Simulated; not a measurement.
**GaNi: one cell under several functionals**

Aim: hold the geometry of GaNi and change the functional (LDA, PBEsol, r²SCAN), with LAPW and PAW, to see how pressure and electronic structure move. Some runs scale the volume too.

Program: an electronic-structure code. Level of theory: DFT, scalar-relativistic, functionals as named in each step. These are calculated values, not measurements.

1 further run of the same task is left out (it didn't finish). Runs told in other sessions of the task aren't counted.

## Step 1: The structure to begin with

The structure is cubic, space group Pm-3m (No. 221). Conventional cell: a = 2.886 Å, b = 2.886 Å, c = 2.886 Å, α = 90.00°, β = 90.00°, γ = 90.00°. Ga (site symmetry m-3m) is surrounded by 8 Ni at 2.50 Å. Ni (site symmetry m-3m) is surrounded by 8 Ga at 2.50 Å.

As a file:

```cif
data_structure
_symmetry_space_group_name_H-M 'Pm-3m'
_symmetry_Int_Tables_number 221
_cell_length_a 2.8860
_cell_length_b 2.8860
_cell_length_c 2.8860
_cell_angle_alpha 90.000
_cell_angle_beta 90.000
_cell_angle_gamma 90.000
_cell_volume 24.04
loop_
_atom_site_label
_atom_site_type_symbol
_atom_site_symmetry_multiplicity
_atom_site_Wyckoff_symbol
_atom_site_fract_x
_atom_site_fract_y
_atom_site_fract_z
_atom_site_occupancy
Ga1 Ga 1 a 0.00000 0.00000 0.00000 1
Ni1 Ni 1 b 0.50000 0.50000 0.50000 1
```

The file gives the conventional cell by its symmetry; the runs use the cell typed in the input.

Atoms are numbered in the order of the input: Ga1, Ni2.

## Step 2: LDA, LAPW

Input file input.yaml:

```yaml
crystal:
  lattice:
    - [2.886, 0.0, 0.0]
    - [0.0, 2.886, 0.0]
    - [0.0, 0.0, 2.886]
  atoms:
    - { symbol: Ga, position: [0.0, 0.0, 0.0] }
    - { symbol: Ni, position: [0.5, 0.5, 0.5], spin: 1.5 }
magnetization:
  spin_polarized: true
kpoints:
  mp_grid: { grid: [14, 14, 14] }
  band_path:
    path:
      - [0.0, 0.0, 0.0]
      - [0.0, 0.5, 0.0]
      - [0.5, 0.5, 0.0]
      - [0.0, 0.0, 0.0]
      - [0.5, 0.5, 0.5]
      - [0.0, 0.5, 0.0]
      - [0.5, 0.5, 0.5]
      - [0.5, 0.5, 0.0]
    npoints: 5
scf:
  occupations: { method: fermi_dirac, width: 0.08 }
hamiltonian:
  xc: lda
  pseudopotentials: { kind: all_electron, lapw: { basis_error: 0.00025 } }
output:
  forces: true
  stress: true
  eigenvalues: true
```

Launch:

```console
dft run input.yaml --threads 1 --pin off --max-ram 3072MiB --backend cpu --events-out ev --progress --plain --runs-dir out
```

Standard output, shortened:

```text
LAPW: plane waves up to 9.661 Å⁻¹, error target 2.5e-4 eV per atom; small_component_spin mean_spin; Ni in spheres of 1.249 Å, 18 of its electrons in bands, Dirac shells []; Ga in spheres of 1.250 Å, 21 of its electrons in bands, Dirac shells []
[...]
Pseudopotentials: kind: all_electron
Pseudopotential: Ga, LAPW, valence charge 21, Koelling and Harmon's equation, gaussian nucleus
Pseudopotential: Ni, LAPW, valence charge 18, Koelling and Harmon's equation, gaussian nucleus
Functional definition: SPW92
[...]
Crystal: 2 atoms, lattice volume = 24.037 Å³
Basis set: ecut = 355.6202667574191 eV, 365 PW (Γ), exchange–correlation at level 2
Bands: 25, of which v1, the nominal top of the filled ones, is band 20 counted from 1 (19 counted from 0)
Symmetry: 48 space group operations
Space group: Pm-3m (ITA 221), of the structure as read, at distance tolerance 2.9e-5 Å
Magnetic group: BNS 221.92 (UNI 1594), of the structure as read, at distance tolerance 2.9e-5 Å
k-points: 120 of 2744
[...]
Starting moments: Σ|m| = 1.5 μB on 1 of 2 sites
[...]
SCF iter   1: F=—  HF=-94141.802821 eV  |F-HF|=—  |Δ(HF+E_count)|=         —  Δρ=6.18e-2 (↑3.52e-2 ↓6.18e-2)  dr2=6.60e-1  dr2_m=4.61e-1  M=0.128 μB ∫|m|=0.166 μB  β_m=0.30  ethr=1.69e-3  ⟨swp⟩=2.0  Hψ=38254  notcnv=0
[...]
the basis was enlarged: its passes take 87.3 KiB over the memory plan, 2 of 2 planned eigensolver slots
[...]
SCF iter  11: F=-94141.372008 eV  HF=-94141.372008 eV  |F-HF|=4.37e-11  |Δ(HF+E_count)|=  1.02e-10  Δρ=2.29e-8 (↑1.62e-8 ↓2.29e-8)  dr2=1.55e-13  dr2_m=4.92e-14  M=-0.000 μB ∫|m|=0.000 μB  ethr=1.92e-12 (applied; sched 1.00e-12)  ⟨swp⟩=2.0  Hψ=16484  notcnv=0
[...]
WARN: the starting moments were not kept: the SCF closed with an absolute magnetisation of 2.9e-7 μB, where they sum to 1.5 μB in size (1 site). That is at most 0.1 of that sum. Measured as dr2_m measures the in/out step, that magnetisation stands 2.3e-15 eV from none, at or under the [...]
NSCF: frozen V_eff on 36 k-points
SCF converged after 11 iterations
Magnetization: -0.0000 μB (19.5000 up, 19.5000 down)
Absolute magnetization: 0.0000 μB (∫|ρ↑−ρ↓|)
Spin contamination: 0.0000 ħ² per cell (⟨S²⟩ above its minimum at these occupations)
Per-site moments (μB) at R_I (Å): [(-5.252893053864227e-8, 1.2499749397115638), (3.468224818448107e-8, 1.2493743383671188)]
Free energy (F): -94141.372008 eV
[...]
E sigma→0 (E₀):  -94141.362646 eV
Entropy (-TS):   -0.018725 eV (-9.363 meV/atom)
Fermi energy:    18.009437 eV
[...]
--- Forces (eV/Å), atoms counted from 1 ---
  atom   1  Ga    -0.00000000    -0.00000000     0.00000000
  atom   2  Ni     0.00000000     0.00000000     0.00000000
[...]
--- Stress (GPa, compression-positive) ---
       -8.017614      -0.000000       0.000000
       -0.000000      -8.017614       0.000000
        0.000000       0.000000      -8.017614
  P = ⅓ Tr σ = -8.0176 GPa (-80.176 kbar)
--- Band table (eV; the first three rows and the last of 240) ---
  k-point 0 ↑: bands = ["-125.0037", "-84.4020", "-76.2248", "-76.2248", "-76.2248", "-45.2440", "-45.2440", "-45.2440", "2.6654", "2.6654", "3.0008", "3.0008", "3.0008", "5.7719", "15.0829", "15.0829", "16.5667", "16.5667", "16.5667", "22.8691", "22.8691", "22.8691", "28.6598", [...]
[...]
```

It took 89 s on 1 thread of Arm Neoverse V1, shared host; peak memory 0.79 GiB.

In short: pressure -8.02 GPa; no gap; the start moments died away.

## Step 3: LDA, PAW

Changes to input.yaml since step 2:

```diff
@@ -27,3 +27,3 @@
   xc: lda
-  pseudopotentials: { kind: all_electron, lapw: { basis_error: 0.00025 } }
+  pseudopotentials: { kind: paw }
 output:
@@ -32 +32,6 @@
   eigenvalues: true
+  efg: { contact_densities: true }
+  write_density: true
+  write_potential: true
+  elf: true
+  volumetric_format: npy
```

Launch:

```console
dft run input.yaml --threads 1 --pin off --max-ram 3072MiB --backend cpu --events-out ev --progress --plain --runs-dir out
```

Standard output, shortened:

```text
[...]
Pseudopotentials: kind: paw
Pseudopotential: Ga, paw, valence charge 13, recommended cutoff 420 eV (normal)
Pseudopotential: Ni, paw, valence charge 18, recommended cutoff 420 eV (normal)
[... 1 set-up line as earlier in the session ...]
[...]
Crystal: 2 atoms, lattice volume = 24.037 Å³
Basis set: ecut = 420 eV, 461 PW (Γ)
Bands: 21, of which v1, the nominal top of the filled ones, is band 16 counted from 1 (15 counted from 0)
[... 2 set-up lines as earlier in the session ...]
Magnetic group: BNS 221.92 (UNI 1594), of the structure as read, at distance tolerance 2.9e-5 Å
k-points: 120 of 2744
[...]
Starting moments: Σ|m| = 1.5 μB on 1 of 2 sites
[...]
SCF iter   1: F=—  HF=-9479.644265 eV  |F-HF|=—  |Δ(HF+E_count)|=         —  Δρ=1.33e-1 (↑1.33e-1 ↓1.09e-1)  dr2=4.18e-1  dr2_m=3.16e0  M=0.210 μB ∫|m|=0.245 μB  β_m=0.30  ethr=1.35e-3  ⟨swp⟩=1.0  Hψ=27940  notcnv=0
[...]
WARN: the starting moments were not kept: the SCF closed with an absolute magnetisation of 5.5e-7 μB, where they sum to 1.5 μB in size (1 site). That is at most 0.1 of that sum. Measured as dr2_m measures the in/out step, that magnetisation stands 1.2e-13 eV from none, at or under the [...]
Free energy (F): -9481.191797 eV
[...]
E sigma→0 (E₀):  -9481.182431 eV
Entropy (-TS):   -0.018732 eV (-9.366 meV/atom)
Fermi energy:    16.319458 eV
[...]
--- Forces (eV/Å), atoms counted from 1 ---
  atom   1  Ga    -0.00000000    -0.00000000     0.00000000
  atom   2  Ni     0.00000000     0.00000000     0.00000000
[...]
--- Stress (GPa, compression-positive) ---
       -8.042063       0.000000       0.000000
        0.000000      -8.042063      -0.000000
        0.000000      -0.000000      -8.042063
  P = ⅓ Tr σ = -8.0421 GPa (-80.421 kbar)
--- PAW observables at the nuclei: V_zz in 10²¹ V/m², potentials from the cell's mean, atoms counted from 1 ---
  atom   1  Ga V_zz =    -0.000000   η = 0.0000   by run symmetry: forbidden
            electrostatic potential = -4139.377312 V   contact ρ = 186461.582039 e/Å³   contact ρ_s (e/Å³): all electrons +0.000003, valence +0.000003
  atom   2  Ni V_zz =    +0.000000   η = 0.0000   by run symmetry: forbidden
            electrostatic potential = -3575.464128 V   contact ρ = 129690.686763 e/Å³   contact ρ_s (e/Å³): all electrons +0.000000, valence +0.000001
--- Band table (eV; the first three rows and the last of 240) ---
[... band rows left out ...]
[...]
```

Run time: 15 s. Hardware: 1 thread of Arm Neoverse V1, shared host; peak memory 0.45 GiB.

Read from it: pressure -8.04 GPa; no gap; the start moments died away.

## Step 4: PBEsol, LAPW

Changes to input.yaml since step 3:

```diff
@@ -26,4 +26,4 @@
 hamiltonian:
-  xc: lda
-  pseudopotentials: { kind: paw }
+  xc: pbesol
+  pseudopotentials: { kind: all_electron, lapw: { basis_error: 0.00025 } }
 output:
@@ -32,6 +32 @@
   eigenvalues: true
-  efg: { contact_densities: true }
-  write_density: true
-  write_potential: true
-  elf: true
-  volumetric_format: npy
```

Launch:

```console
dft run input.yaml --threads 1 --pin off --max-ram 3072MiB --backend cpu --events-out ev --progress --plain --runs-dir out
```

Standard output, shortened:

```text
LAPW: plane waves up to 9.657 Å⁻¹, error target 2.5e-4 eV per atom; small_component_spin mean_spin; Ni in spheres of 1.250 Å, 18 of its electrons in bands, Dirac shells []; Ga in spheres of 1.250 Å, 21 of its electrons in bands, Dirac shells []
[...]
[... 3 set-up lines as earlier in the session ...]
Functional definition: PBEsol
[...]
Crystal: 2 atoms, lattice volume = 24.037 Å³
Basis set: ecut = 355.30436835714943 eV, 365 PW (Γ), exchange–correlation at level 2
Bands: 25, of which v1, the nominal top of the filled ones, is band 20 counted from 1 (19 counted from 0)
[... 2 set-up lines as earlier in the session ...]
Magnetic group: BNS 221.92 (UNI 1594), of the structure as read, at distance tolerance 2.9e-5 Å
k-points: 120 of 2744
[...]
WARN: the starting moments were not kept: the SCF closed with an absolute magnetisation of 5.4e-7 μB, where they sum to 1.5 μB in size (1 site). That is at most 0.1 of that sum. Measured as dr2_m measures the in/out step, that magnetisation stands 1.3e-14 eV from none, at or under the [...]
NSCF: frozen V_eff on 36 k-points
SCF converged after 11 iterations
Magnetization: 0.0000 μB (19.5000 up, 19.5000 down)
Absolute magnetization: 0.0000 μB (∫|ρ↑−ρ↓|)
Spin contamination: 0.0000 ħ² per cell (⟨S²⟩ above its minimum at these occupations)
Per-site moments (μB) at R_I (Å): [(3.7232631200367905e-8, 1.2497740268889093), (1.8497627962688057e-7, 1.2495752511897735)]
Free energy (F): -94208.999772 eV
[...]
E sigma→0 (E₀):  -94208.990324 eV
Entropy (-TS):   -0.018895 eV (-9.447 meV/atom)
Fermi energy:    18.244659 eV
[...]
--- Forces (eV/Å), atoms counted from 1 ---
  atom   1  Ga    -0.00000000     0.00000000     0.00000000
  atom   2  Ni     0.00000000    -0.00000000     0.00000000
[...]
--- Stress (GPa, compression-positive) ---
       -2.171522       0.000000       0.000000
        0.000000      -2.171522       0.000000
        0.000000       0.000000      -2.171522
  P = ⅓ Tr σ = -2.1715 GPa (-21.715 kbar)
--- Band table (eV; the first three rows and the last of 240) ---
[... band rows left out ...]
[...]
```

It took 94 s on 1 thread of Arm Neoverse V1, shared host; peak memory 0.76 GiB.

Read from it: pressure -2.17 GPa; no gap; the start moments died away.

## Step 5: PBEsol, PAW

Changes to input.yaml since step 4:

```diff
@@ -27,3 +27,3 @@
   xc: pbesol
-  pseudopotentials: { kind: all_electron, lapw: { basis_error: 0.00025 } }
+  pseudopotentials: { kind: paw }
 output:
@@ -32 +32,2 @@
   eigenvalues: true
+  efg: { contact_densities: true }
```

Launch:

```console
dft run input.yaml --threads 1 --pin off --max-ram 3072MiB --backend cpu --events-out ev --progress --plain --runs-dir out
```

Standard output, shortened:

```text
[...]
[... 4 set-up lines as earlier in the session ...]
[...]
Crystal: 2 atoms, lattice volume = 24.037 Å³
Basis set: ecut = 420 eV, 461 PW (Γ), exchange–correlation on 40×40×40 points (8 copies of the dense FFT grid, shifted against one another)
Bands: 21, of which v1, the nominal top of the filled ones, is band 16 counted from 1 (15 counted from 0)
[... 2 set-up lines as earlier in the session ...]
Magnetic group: BNS 221.92 (UNI 1594), of the structure as read, at distance tolerance 2.9e-5 Å
k-points: 120 of 2744
[...]
Starting moments: Σ|m| = 1.5 μB on 1 of 2 sites
[...]
WARN: the starting moments were not kept: the SCF closed with an absolute magnetisation of 1.8e-7 μB, where they sum to 1.5 μB in size (1 site). That is at most 0.1 of that sum. Measured as dr2_m measures the in/out step, that magnetisation stands 2.0e-14 eV from none, at or under the [...]
Free energy (F): -9549.006426 eV
[...]
E sigma→0 (E₀):  -9548.996980 eV
Entropy (-TS):   -0.018892 eV (-9.446 meV/atom)
Fermi energy:    16.559865 eV
[...]
--- Forces (eV/Å), atoms counted from 1 ---
  atom   1  Ga    -0.00000000     0.00000000    -0.00000000
  atom   2  Ni    -0.00000000    -0.00000000     0.00000000
[...]
--- Stress (GPa, compression-positive) ---
       -2.247950      -0.000000       0.000000
        0.000000      -2.247950      -0.000000
        0.000000      -0.000000      -2.247950
  P = ⅓ Tr σ = -2.2479 GPa (-22.479 kbar)
--- PAW observables at the nuclei: V_zz in 10²¹ V/m², potentials from the cell's mean, atoms counted from 1 ---
  atom   1  Ga V_zz =    +0.000000   η = 0.0000   by run symmetry: forbidden
            electrostatic potential = -4139.393468 V   contact ρ = 187040.479271 e/Å³   contact ρ_s (e/Å³): all electrons +0.000000, valence +0.000001
  atom   2  Ni V_zz =    +0.000000   η = 0.0000   by run symmetry: forbidden
            electrostatic potential = -3575.565074 V   contact ρ = 130120.877636 e/Å³   contact ρ_s (e/Å³): all electrons +0.000000, valence +0.000000
--- Band table (eV; the first three rows and the last of 240) ---
[... band rows left out ...]
[...]
```

It took 15 s on 1 thread of Arm Neoverse V1, shared host; peak memory 0.45 GiB.

Result: pressure -2.25 GPa; no gap; the start moments died away.

## Step 6: PBEsol, LAPW, volume × 1.04

Input file input.yaml:

```yaml
crystal:
  lattice:
    - [2.9239780394, 0.0, 0.0]
    - [0.0, 2.9239780394, 0.0]
    - [0.0, 0.0, 2.9239780394]
  atoms:
    - { symbol: Ga, position: [0.0, 0.0, 0.0] }
    - { symbol: Ni, position: [0.5, 0.5, 0.5], spin: 1.5 }
magnetization:
  spin_polarized: true
kpoints:
  mp_grid: { grid: [14, 14, 14] }
scf:
  occupations: { method: fermi_dirac, width: 0.08 }
hamiltonian:
  xc: pbesol
  pseudopotentials: { kind: all_electron, lapw: { basis_error: 0.00025 } }
output:
  forces: true
  stress: true
  eigenvalues: true
```

Launch:

```console
dft run input.yaml --threads 1 --pin off --max-ram 3072MiB --backend cpu --events-out ev --progress --plain --runs-dir out
```

Standard output, shortened:

```text
LAPW: plane waves up to 9.509 Å⁻¹, error target 2.5e-4 eV per atom; small_component_spin mean_spin; Ni in spheres of 1.266 Å, 18 of its electrons in bands, Dirac shells []; Ga in spheres of 1.266 Å, 21 of its electrons in bands, Dirac shells []
[...]
[... 4 set-up lines as earlier in the session ...]
[...]
Crystal: 2 atoms, lattice volume = 24.999 Å³
Basis set: ecut = 344.53141377996144 eV, 365 PW (Γ), exchange–correlation at level 2
Bands: 25, of which v1, the nominal top of the filled ones, is band 20 counted from 1 (19 counted from 0)
[... 2 set-up lines as earlier in the session ...]
Magnetic group: BNS 221.92 (UNI 1594), of the structure as read, at distance tolerance 2.9e-5 Å
k-points: 120 of 2744
[...]
WARN: the starting moments were not kept: the SCF closed with an absolute magnetisation of 6.8e-7 μB, where they sum to 1.5 μB in size (1 site). That is at most 0.1 of that sum. Measured as dr2_m measures the in/out step, that magnetisation stands 2.0e-14 eV from none, at or under the [...]
SCF converged after 11 iterations
Magnetization: 0.0000 μB (19.5000 up, 19.5000 down)
Absolute magnetization: 0.0000 μB (∫|ρ↑−ρ↓|)
Spin contamination: 0.0000 ħ² per cell (⟨S²⟩ above its minimum at these occupations)
Per-site moments (μB) at R_I (Å): [(5.466284314081804e-8, 1.2659369862371106), (2.3297743645400715e-7, 1.2663022382578004)]
Free energy (F): -94208.968399 eV
[...]
E sigma→0 (E₀):  -94208.958456 eV
Entropy (-TS):   -0.019887 eV (-9.944 meV/atom)
Fermi energy:    17.382752 eV
[...]
--- Forces (eV/Å), atoms counted from 1 ---
  atom   1  Ga    -0.00000000     0.00000000     0.00000000
  atom   2  Ni     0.00000000    -0.00000000    -0.00000000
[...]
--- Stress (GPa, compression-positive) ---
       -8.047492       0.000000       0.000000
        0.000000      -8.047492       0.000000
        0.000000       0.000000      -8.047492
  P = ⅓ Tr σ = -8.0475 GPa (-80.475 kbar)
--- Band table (eV; the first three rows and the last of 240) ---
[... band rows left out ...]
[...]
```

It took 88 s on 1 thread of Arm Neoverse V1, shared host; peak memory 0.84 GiB.

Read from it: pressure -8.05 GPa; no gap; the start moments died away.

## Step 7: PBEsol, PAW, volume × 1.04

Changes to input.yaml since step 6:

```diff
@@ -16,3 +16,3 @@
   xc: pbesol
-  pseudopotentials: { kind: all_electron, lapw: { basis_error: 0.00025 } }
+  pseudopotentials: { kind: paw }
 output:
@@ -21 +21,2 @@
   eigenvalues: true
+  efg: { contact_densities: true }
```

Launch:

```console
dft run input.yaml --threads 1 --pin off --max-ram 3072MiB --backend cpu --events-out ev --progress --plain --runs-dir out
```

Standard output, shortened:

```text
[...]
[... 4 set-up lines as earlier in the session ...]
[...]
Crystal: 2 atoms, lattice volume = 24.999 Å³
Basis set: ecut = 420 eV, 461 PW (Γ), exchange–correlation on 40×40×40 points (8 copies of the dense FFT grid, shifted against one another)
Bands: 21, of which v1, the nominal top of the filled ones, is band 16 counted from 1 (15 counted from 0)
[... 2 set-up lines as earlier in the session ...]
Magnetic group: BNS 221.92 (UNI 1594), of the structure as read, at distance tolerance 2.9e-5 Å
k-points: 120 of 2744
[...]
Starting moments: Σ|m| = 1.5 μB on 1 of 2 sites
[...]
WARN: the starting moments were not kept: the SCF closed with an absolute magnetisation of 2.6e-7 μB, where they sum to 1.5 μB in size (1 site). That is at most 0.1 of that sum. Measured as dr2_m measures the in/out step, that magnetisation stands 1.0e-14 eV from none, at or under the [...]
Free energy (F): -9548.974614 eV
[...]
E sigma→0 (E₀):  -9548.964671 eV
Entropy (-TS):   -0.019886 eV (-9.943 meV/atom)
Fermi energy:    15.761739 eV
[...]
--- Forces (eV/Å), atoms counted from 1 ---
  atom   1  Ga     0.00000000    -0.00000000    -0.00000000
  atom   2  Ni    -0.00000000    -0.00000000    -0.00000000
[...]
--- Stress (GPa, compression-positive) ---
       -8.115233       0.000000       0.000000
        0.000000      -8.115233       0.000000
        0.000000       0.000000      -8.115233
  P = ⅓ Tr σ = -8.1152 GPa (-81.152 kbar)
--- PAW observables at the nuclei: V_zz in 10²¹ V/m², potentials from the cell's mean, atoms counted from 1 ---
  atom   1  Ga V_zz =    +0.000000   η = 0.0000   by run symmetry: forbidden
            electrostatic potential = -4138.546623 V   contact ρ = 187040.909822 e/Å³   contact ρ_s (e/Å³): all electrons +0.000004, valence +0.000004
  atom   2  Ni V_zz =    -0.000000   η = 0.0000   by run symmetry: forbidden
            electrostatic potential = -3574.756202 V   contact ρ = 130119.873199 e/Å³   contact ρ_s (e/Å³): all electrons -0.000003, valence -0.000003
--- Band table (eV; the first three rows and the last of 240) ---
[... band rows left out ...]
[...]
```

Wall time 13 s (1 thread of Arm Neoverse V1, shared host); peak memory 0.46 GiB.

This run gives: pressure -8.12 GPa; no gap; the start moments died away.

(Part 1 of 2 ends here.)
